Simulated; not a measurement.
# C₃H₃IS: single points with varied inputs

Aim: run C₃H₃IS under a spread of inputs, and see what each costs and gives.

Program: an electronic-structure code, Gaussian basis. Level of theory: the settings change from run to run. These are calculated values, not measurements.

### 1 The relaxed structure

The geometry comes from an earlier relaxation with PBE0-D4 in a triple-zeta def2 set; it is a stationary point, not always the lowest conformer. I takes a core potential in def2 sets; no spin-orbit term is included.

SMILES `C=C=C(S)I`, 8 atoms, charge 0, spin multiplicity 1.

Atoms are counted from 1 here; the program's logs count them from 0.

Bond lengths: C1–C2 1.301 Å, C1–H6 1.087 Å, C1–H7 1.087 Å, C2–C3 1.295 Å, C3–S4 1.755 Å, C3–I5 2.097 Å, S4–H8 1.346 Å. Angles: C2–C1–H6 121.4°, C2–C1–H7 121.4°, H6–C1–H7 117.3°, C1–C2–C3 179.5°, C2–C3–S4 127.7°, C2–C3–I5 119.9°, S4–C3–I5 112.4°, C3–S4–H8 95.9°.

### 2 wB97X/def2-mTZVP

Options: the search for lower states set to full.

Input file in.yaml:

```yaml
crystal:
  periodic: [false, false, false]
  atoms:
    - {symbol: C, position_ang: [0.276109, 1.330068, 0.856049]}
    - {symbol: C, position_ang: [0.067779, 0.369411, 0.003287]}
    - {symbol: C, position_ang: [-0.139944, -0.593102, -0.837537]}
    - {symbol: S, position_ang: [-0.362254, -2.298235, -0.485281]}
    - {symbol: I, position_ang: [-0.242004, -0.182553, -2.891335]}
    - {symbol: H, position_ang: [1.281986, 1.614946, 1.152296]}
    - {symbol: H, position_ang: [-0.548549, 1.883358, 1.297087]}
    - {symbol: H, position_ang: [-0.240924, -2.181092, 0.849634]}
basis:
  gaussian: {orbitals: def2-mTZVP}
hamiltonian: {xc: {name: wB97X}}
scf: {lower_state_search: full}
output: {forces: true}
```

On the command line:

```console
$ dft run in.yaml --threads 4 --pin off --events-out ev --progress --plain --max-ram 10444MiB
```

The program printed, shortened:

```text
Functional definition: wB97X
  name "wB97X"
  cite "Chai & Head-Gordon, J. Chem. Phys. 128, 084106 (2008) doi:10.1063/1.2834918"
  cite "Becke, J. Chem. Phys. 107, 8554 (1997) doi:10.1063/1.475007"
[...]
  # The coefficients of nought are those of the uniform gas.
[...]
      + exact_x_lr(omega)
[...]
      + integral(e_c_pw_opposite_spin*poly(b97_u_opposite, 1, cos1, cos2, cos3, cos4))
1160 factors; integrals over basis functions are off by at most 9.7e-4 eV
299 factors; integrals over basis functions are off by at most 2.6e-5 eV
[...]
mean field -22092.90731835 eV, -811.8993688388 hartree, gradient 1.7e-5 eV, S^2 0.000000; 0 other end points of the search recorded, 0 dependent functions left out
[...]
reference -22092.90728586 eV, -811.8993676450 hartree; 31, 31 occupied and 93, 93 virtual orbitals, 1160 factors
Total energy: -22092.90728586 eV, -811.8993676450 hartree
Atom 0 at     0.276109     1.330068     0.856049 Å, force     0.006473     0.031076     0.025498 eV/Å
Atom 1 at     0.067779     0.369411     0.003287 Å, force     0.000092    -0.040437     0.076782 eV/Å
Atom 2 at    -0.139944    -0.593102    -0.837537 Å, force     0.053938     0.418124    -0.095792 eV/Å
Atom 3 at    -0.362254    -2.298235    -0.485281 Å, force    -0.052146    -0.422407     0.126099 eV/Å
Atom 4 at    -0.242004    -0.182553    -2.891335 Å, force    -0.000650     0.079085    -0.155172 eV/Å
Atom 5 at     1.281986     1.614946     1.152296 Å, force    -0.048916    -0.022970    -0.026309 eV/Å
Atom 6 at    -0.548549     1.883358     1.297087 Å, force     0.035696    -0.035202    -0.033016 eV/Å
Atom 7 at    -0.240924    -2.181092     0.849634 Å, force     0.005514    -0.007269     0.081910 eV/Å
Dipole moment:     0.060120     0.202490     0.387623 e Å
```

It took 5.5 s on 4 threads of Arm Neoverse V1, shared host; peak memory 0.34 GiB.

Largest force 0.444 eV/Å, dipole 2.12 D.

### 3 PBEsol/def2-SVP

This run has atoms shaken by 0.03 Å, D4 dispersion, the search for lower states set to off.

Input file in.yaml:

```yaml
crystal:
  periodic: [false, false, false]
  atoms:
    - {symbol: C, position_ang: [0.275388, 1.259606, 0.867482]}
    - {symbol: C, position_ang: [0.055984, 0.365198, 0.018555]}
    - {symbol: C, position_ang: [-0.139876, -0.562517, -0.822715]}
    - {symbol: S, position_ang: [-0.368894, -2.321338, -0.477889]}
    - {symbol: I, position_ang: [-0.198978, -0.224587, -3.025102]}
    - {symbol: H, position_ang: [1.290599, 1.621685, 1.128358]}
    - {symbol: H, position_ang: [-0.554194, 1.882450, 1.325893]}
    - {symbol: H, position_ang: [-0.268839, -2.190864, 0.821407]}
basis:
  gaussian: {orbitals: def2-SVP}
hamiltonian: {xc: {name: PBEsol}, dispersion: d4}
scf: {lower_state_search: off}
```

Launched as before.

The program printed, shortened:

```text
Functional definition: PBEsol
  name "PBEsol"
  cite "Perdew et al., Phys. Rev. Lett. 100, 136406 (2008) doi:10.1103/PhysRevLett.100.136406"
  cite "Perdew, Burke & Ernzerhof, Phys. Rev. Lett. 77, 3865 (1996) doi:10.1103/PhysRevLett.77.3865"
  parent pbesol
[...]
1169 factors; their error is unknown
[...]
mean field -22040.50599113 eV, -809.9736555826 hartree, gradient 6.6e-6 eV, S^2 0.000000; 0 other end points of the search recorded, 0 dependent functions left out
reference -22040.50602373 eV, -809.9736567806 hartree; 31, 31 occupied and 70, 70 virtual orbitals, 1169 factors
Total energy: -22040.59010838 eV, -809.9767468343 hartree
Checks for a lower state left out: stability, starts, cluster_reference, orbital_swaps, neighbouring_geometries, increment
```

Run time: 0.6 s. Hardware: 4 threads of Arm Neoverse V1, shared host.

### 4 B3LYP5/def2-mTZVPP

Input file in.yaml:

```yaml
crystal:
  periodic: [false, false, false]
  atoms:
    - {symbol: C, position_ang: [0.276109, 1.330068, 0.856049]}
    - {symbol: C, position_ang: [0.067779, 0.369411, 0.003287]}
    - {symbol: C, position_ang: [-0.139944, -0.593102, -0.837537]}
    - {symbol: S, position_ang: [-0.362254, -2.298235, -0.485281]}
    - {symbol: I, position_ang: [-0.242004, -0.182553, -2.891335]}
    - {symbol: H, position_ang: [1.281986, 1.614946, 1.152296]}
    - {symbol: H, position_ang: [-0.548549, 1.883358, 1.297087]}
    - {symbol: H, position_ang: [-0.240924, -2.181092, 0.849634]}
basis:
  gaussian: {orbitals: def2-mTZVPP}
hamiltonian: {xc: {name: B3LYP5}}
output: {forces: true}
```

Launched as before.

The program printed, shortened:

```text
Functional definition: B3LYP5
  name "B3LYP5"
  cite "Stephens, Devlin, Chabalowski & Frisch, J. Phys. Chem. 98, 11623 (1994) doi:10.1021/j100096a001"
  cite "Becke, Phys. Rev. A 38, 3098 (1988) doi:10.1103/PhysRevA.38.3098"
  cite "Lee, Yang & Parr, Phys. Rev. B 37, 785 (1988) doi:10.1103/PhysRevB.37.785"
  cite "Vosko, Wilk & Nusair, Can. J. Phys. 58, 1200 (1980) doi:10.1139/p80-159"
[...]
1245 factors; integrals over basis functions are off by at most 1.3e-3 eV
[...]
mean field -22089.67578286 eV, -811.7806120999 hartree, gradient 1.5e-5 eV, S^2 0.000000; 0 other end points of the search recorded, 0 dependent functions left out
[...]
reference -22089.67603308 eV, -811.7806212954 hartree; 31, 31 occupied and 104, 104 virtual orbitals, 1245 factors
Total energy: -22089.67603308 eV, -811.7806212954 hartree
Atom 0 at     0.276109     1.330068     0.856049 Å, force     0.019925     0.090635     0.085079 eV/Å
Atom 1 at     0.067779     0.369411     0.003287 Å, force    -0.016741    -0.091965    -0.040537 eV/Å
Atom 2 at    -0.139944    -0.593102    -0.837537 Å, force     0.102546     0.505210     0.357325 eV/Å
Atom 3 at    -0.362254    -2.298235    -0.485281 Å, force    -0.092322    -0.674056     0.084483 eV/Å
Atom 4 at    -0.242004    -0.182553    -2.891335 Å, force    -0.030485     0.156891    -0.677358 eV/Å
Atom 5 at     1.281986     1.614946     1.152296 Å, force     0.000897     0.024993     0.020436 eV/Å
Atom 6 at    -0.548549     1.883358     1.297087 Å, force     0.009452     0.023867     0.019794 eV/Å
Atom 7 at    -0.240924    -2.181092     0.849634 Å, force     0.006727    -0.035574     0.150779 eV/Å
Dipole moment:     0.051689     0.161612     0.356447 e Å
```

Wall time 2.6 s (4 threads of Arm Neoverse V1, shared host); peak memory 0.3 GiB.

Largest force 0.696 eV/Å, dipole 1.90 D.

### 5 wPBEh/ANO-RCC-VTZP

Options: atoms shaken by 0.03 Å.

Input file in.yaml:

```yaml
crystal:
  periodic: [false, false, false]
  atoms:
    - {symbol: C, position_ang: [0.245351, 1.383232, 0.840509]}
    - {symbol: C, position_ang: [0.078148, 0.337334, 0.027334]}
    - {symbol: C, position_ang: [-0.151041, -0.557908, -0.856268]}
    - {symbol: S, position_ang: [-0.357042, -2.291300, -0.421914]}
    - {symbol: I, position_ang: [-0.239930, -0.231927, -2.856647]}
    - {symbol: H, position_ang: [1.282901, 1.635336, 1.158600]}
    - {symbol: H, position_ang: [-0.583761, 1.898021, 1.287405]}
    - {symbol: H, position_ang: [-0.223530, -2.138429, 0.841681]}
basis:
  gaussian: {orbitals: ANO-RCC-VTZP}
hamiltonian: {xc: {name: wPBEh}}
output: {forces: true}
```

Same command.

The program printed, shortened:

```text
Functional definition: wPBEh
  name "wPBEh"
  cite "Heyd, Scuseria & Ernzerhof, J. Chem. Phys. 118, 8207 (2003) doi:10.1063/1.1564060"
  cite "Krukau, Vydrov, Izmaylov & Scuseria, J. Chem. Phys. 125, 224106 (2006) doi:10.1063/1.2404663"
  cite "Heyd & Scuseria, J. Chem. Phys. 120, 7274 (2004) doi:10.1063/1.1668634"
  cite "Ernzerhof & Perdew, J. Chem. Phys. 109, 3313 (1998) doi:10.1063/1.476928"
  cite "Perdew, Burke & Ernzerhof, Phys. Rev. Lett. 77, 3865 (1996) doi:10.1103/PhysRevLett.77.3865"
  parent pbe
[...]
2000 factors; their error is unknown
100 factors; integrals over basis functions are off by at most 4.4e-6 eV
[...]
mean field -207633.48024257 eV, -7630.3896598866 hartree, gradient 2.9e-5 eV, S^2 0.000000; 0 other end points of the search recorded, 0 dependent functions left out
[...]
reference -207633.48030151 eV, -7630.3896620526 hartree; 45, 45 occupied and 189, 189 virtual orbitals, 2000 factors
Total energy: -207633.48030151 eV, -7630.3896620526 hartree
Relativity: scalar
Atom 0 at     0.245351     1.383232     0.840509 Å, force     1.178342    -1.932413    -0.814512 eV/Å
Atom 1 at     0.078148     0.337334     0.027334 Å, force     0.109137     2.930279     1.382009 eV/Å
Atom 2 at    -0.151041    -0.557908    -0.856268 Å, force    -0.044032    -1.795578     0.853568 eV/Å
Atom 3 at    -0.357042    -2.291300    -0.421914 Å, force    -0.219564     0.005869    -2.216116 eV/Å
Atom 4 at    -0.239930    -0.231927    -2.856647 Å, force    -0.053333     0.276779    -1.033111 eV/Å
Atom 5 at     1.282901     1.635336     1.158600 Å, force    -0.926757    -0.005580    -0.220414 eV/Å
Atom 6 at    -0.583761     1.898021     1.287405 Å, force    -0.255683     0.225542     0.072586 eV/Å
Atom 7 at    -0.223530    -2.138429     0.841681 Å, force     0.211891     0.295101     1.975990 eV/Å
Dipole moment:     0.049169     0.201542     0.295045 e Å
```

Wall time 18 s (4 threads of Arm Neoverse V1, shared host); peak memory 1.2 GiB.

Largest force 3.242 eV/Å, dipole 1.73 D.

### 6 HSE06/def2-TZVP

Options: atoms shaken by 0.15 Å.

Input file in.yaml:

```yaml
crystal:
  periodic: [false, false, false]
  atoms:
    - {symbol: C, position_ang: [0.149075, 1.457505, 0.741175]}
    - {symbol: C, position_ang: [0.048435, 0.472691, -0.141651]}
    - {symbol: C, position_ang: [-0.211866, -0.553790, -0.735163]}
    - {symbol: S, position_ang: [-0.314065, -2.350932, -0.588179]}
    - {symbol: I, position_ang: [-0.239762, -0.200918, -2.634775]}
    - {symbol: H, position_ang: [1.305377, 1.745137, 1.158725]}
    - {symbol: H, position_ang: [-0.392477, 1.846336, 1.525247]}
    - {symbol: H, position_ang: [0.099339, -2.407255, 0.825174]}
basis:
  gaussian: {orbitals: def2-TZVP}
hamiltonian: {xc: {name: HSE06}}
output: {forces: true}
```

Same command.

The program printed, shortened:

```text
Functional definition: HSE06
  name "HSE06"
  cite "Heyd, Scuseria & Ernzerhof, J. Chem. Phys. 118, 8207 (2003) doi:10.1063/1.1564060"
  cite "Krukau, Vydrov, Izmaylov & Scuseria, J. Chem. Phys. 125, 224106 (2006) doi:10.1063/1.2404663"
  cite "Heyd & Scuseria, J. Chem. Phys. 120, 7274 (2004) doi:10.1063/1.1668634"
  cite "Ernzerhof & Perdew, J. Chem. Phys. 109, 3313 (1998) doi:10.1063/1.476928"
  cite "Perdew, Burke & Ernzerhof, Phys. Rev. Lett. 77, 3865 (1996) doi:10.1103/PhysRevLett.77.3865"
  parent pbe
[...]
  # The whole range is PBE's own exchange, as in plane waves. The composition of these papers is wPBEh.
[...]
1361 factors; their error is unknown
84 factors; integrals over basis functions are off by at most 7.3e-7 eV
[...]
mean field -22085.92706608 eV, -811.6428492996 hartree, gradient 4.0e-5 eV, S^2 0.000000; 0 other end points of the search recorded, 0 dependent functions left out
[...]
reference -22085.92710566 eV, -811.6428507541 hartree; 31, 31 occupied and 167, 167 virtual orbitals, 1361 factors
Total energy: -22085.92710566 eV, -811.6428507541 hartree
Atom 0 at     0.149075     1.457505     0.741175 Å, force     5.937276    -1.280692    -0.330493 eV/Å
Atom 1 at     0.048435     0.472691    -0.141651 Å, force     0.431094     6.075797     7.237464 eV/Å
Atom 2 at    -0.211866    -0.553790    -0.735163 Å, force    -0.780849    -6.612786    -1.766863 eV/Å
Atom 3 at    -0.314065    -2.350932    -0.588179 Å, force     0.911595     1.143349     3.266437 eV/Å
Atom 4 at    -0.239762    -0.200918    -2.634775 Å, force    -0.488101     0.740954    -5.169297 eV/Å
Atom 5 at     1.305377     1.745137     1.158725 Å, force    -2.689644    -0.754865    -1.815493 eV/Å
Atom 6 at    -0.392477     1.846336     1.525247 Å, force    -2.558073     0.783339     0.737488 eV/Å
Atom 7 at     0.099339    -2.407255     0.825174 Å, force    -0.763299    -0.095097    -2.159244 eV/Å
Dipole moment:     0.079769     0.000951     0.386824 e Å
```

It took 4.4 s on 4 threads of Arm Neoverse V1, shared host; peak memory 0.56 GiB.

Largest force 9.459 eV/Å, dipole 1.90 D.

(Part 1 of 2 ends here.)
